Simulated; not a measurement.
**La5Mg (P-62m): test of the smearing width, by script**

How much does the smearing width move the energy of La5Mg (P-62m)? A script is to give a test of the smearing width; the system is La5Mg (P-62m).

Program: the Python package of the program. Level of theory: DFT PBEsol, plane waves, PAW. These are calculated values, not measurements.

## (1) Starting point

It takes space group P-62m (No. 189, hexagonal). The conventional cell has a = 6.431 Å, b = 6.431 Å, c = 5.826 Å, α = 90.00°, β = 90.00°, γ = 120.00°. La (site symmetry -6) is surrounded by 9 La at 3.66 to 3.71 Å and 3 Mg at 3.71 Å. La (site symmetry m2m) has 10 La at 3.47 to 3.84 Å and 2 Mg at 3.54 Å as nearest neighbours. Mg (site symmetry -62m) is surrounded by 12 La at 3.54 to 3.71 Å.

The script holds or builds the structure itself.

## (2) Script

Input file la5mg_smear.py:

```python
"""How the energy of La5Mg depends on the smearing."""

import dft as az

ECUT = 470
KMESH = (4, 4, 4)

structure = (
    az.Lattice.of((6.430927, 0.0, 0.0), (-3.215463, 5.569346, 0.0), (0.0, 0.0, 5.825826))
    .atom("La", (1 / 3, 2 / 3, 0.5))
    .atom("La", (0.0, 0.688484, 0.0))
    .atom("La", (0.688484, 0.0, 0.0))
    .atom("La", (0.311516, 0.311516, 0.0))
    .atom("La", (2 / 3, 1 / 3, 0.5))
    .atom("Mg", (0.0, 0.0, 0.5))
)

calc = (
    structure.calculation()
    .functional(az.Functional.PBESOL)
    .basis(ECUT)
    .kpoints(*KMESH, center="gamma")
    .forces()
    .stress()
)

rows = []
for value in [0.5, 0.3, 0.2, 0.1]:
    r = calc.occupations("methfessel_paxton", width=value).run(threads=1).report
    rows.append((value, r["free_energy_ev"] / len(r["lattice"]["sites"]), r["n_iterations"], sum(r["stress_gpa"][i][i] for i in range(3)) / 3, max(abs(f) for row in r["forces_ev_ang"] for f in row), r["n_kpoints"]))

print("  width (eV)   F/atom (eV)    iterations       P (GPa)  max component (eV/A)      k-points")
for row in rows:
    print(f"{str(row[0]):>12s}  {row[1]:12.5f}  {row[2]:12d}  {row[3]:12.3f}  {row[4]:20.4f}  {row[5]:12d}")

# the last row is the reference
for row in rows[:-1]:
    shift = 1000 * (row[1] - rows[-1][1])
    print(f"{row[0]}: {shift:+.2f} meV/atom" + ("  (within 1 meV)" if abs(shift) < 1 else ""))
```

## (3) The input behind the calls

The package turns the script's settings into the engine's input (first run):

```yaml
crystal:
  lattice:
    - [6.430927, 0.0, 0.0]
    - [-3.215463, 5.569346, 0.0]
    - [0.0, 0.0, 5.825826]
  atoms:
    - { symbol: La, position: [0.3333333333333333, 0.6666666666666666, 0.5] }
    - { symbol: La, position: [0.0, 0.688484, 0.0] }
    - { symbol: La, position: [0.688484, 0.0, 0.0] }
    - { symbol: La, position: [0.311516, 0.311516, 0.0] }
    - { symbol: La, position: [0.6666666666666666, 0.3333333333333333, 0.5] }
    - { symbol: Mg, position: [0.0, 0.0, 0.5] }
basis:
  ecutwfc: 470.0
kpoints:
  mp_grid:
    grid: [4, 4, 4]
    shift: [0.0, 0.0, 0.0]
hamiltonian:
  xc: pbesol
scf:
  occupations:
    method: methfessel_paxton
    width: 0.5
output:
  forces: true
  stress: true
```

## (4) Running it

The run is started by

```bash
$ python la5mg_smear.py
```

The log of the run:

```text
  width (eV)   F/atom (eV)    iterations       P (GPa)  max component (eV/A)      k-points
         0.5   -5453.04380             8        -1.887                0.0643            12
         0.3   -5453.04228             7        -1.897                0.0437            12
         0.2   -5453.04190             7        -1.896                0.0441            12
         0.1   -5453.04085             7        -1.918                0.0633            12
0.5: -2.95 meV/atom
0.3: -1.44 meV/atom
0.2: -1.05 meV/atom
```

It took 42 s on 1 thread of Arm Neoverse V1, shared host; peak memory 0.52 GiB.

## (5) What changed from run to run

The engine's inputs for the other runs:

Run 2, against run 1:

```diff
@@ -24 +24 @@
-    width: 0.5
+    width: 0.3
```

Run 3, against run 1:

```diff
@@ -24 +24 @@
-    width: 0.5
+    width: 0.2
```

Run 4, against run 1:

```diff
@@ -24 +24 @@
-    width: 0.5
+    width: 0.1
```

## (6) What each run gave

From the records of these 4 runs:

```
run  width (eV)  energy from run 4 (meV/atom)  the same at zero width (meV/atom)  pressure (GPa)  SCF cycles  CPU time (s)
  1         0.5                         -2.95                              -2.52           -1.89           8            14
  2         0.3                         -1.44                              -1.42           -1.90           7           9.1
  3         0.2                         -1.05                              -1.05           -1.90           7           9.2
  4         0.1                          0.00                               0.00           -1.92           7           8.8
```

Energies are free energies F = E - TS of the smeared occupations. 

## (7) What came out

| quantity | value |
| --- | --- |
| runs compared | 4 |
| last run but one, from the last | -1.05 meV/atom |
| within 5 meV/atom of the last run from | 0.5 |

What this shows: Going from 0.1 to 0.5 eV changes F by -2.9 meV an atom. This scheme is built to cancel the term in the square of the width, so the shifts stay small and are partly the mesh's error. The pressure moves from -1.92 to -1.89 GPa. Caveats:
- For a metal this k-point mesh is coarse: on a finer one energies can move by several to tens of meV an atom and pressures by half a GPa or more, differences at one mesh by less.
- The narrowest width needs the finest mesh, so the last row is no converged reference.
- Pressure is positive in compression.
- The structure comes from a database of computed cells and needn't be a stable or known phase.
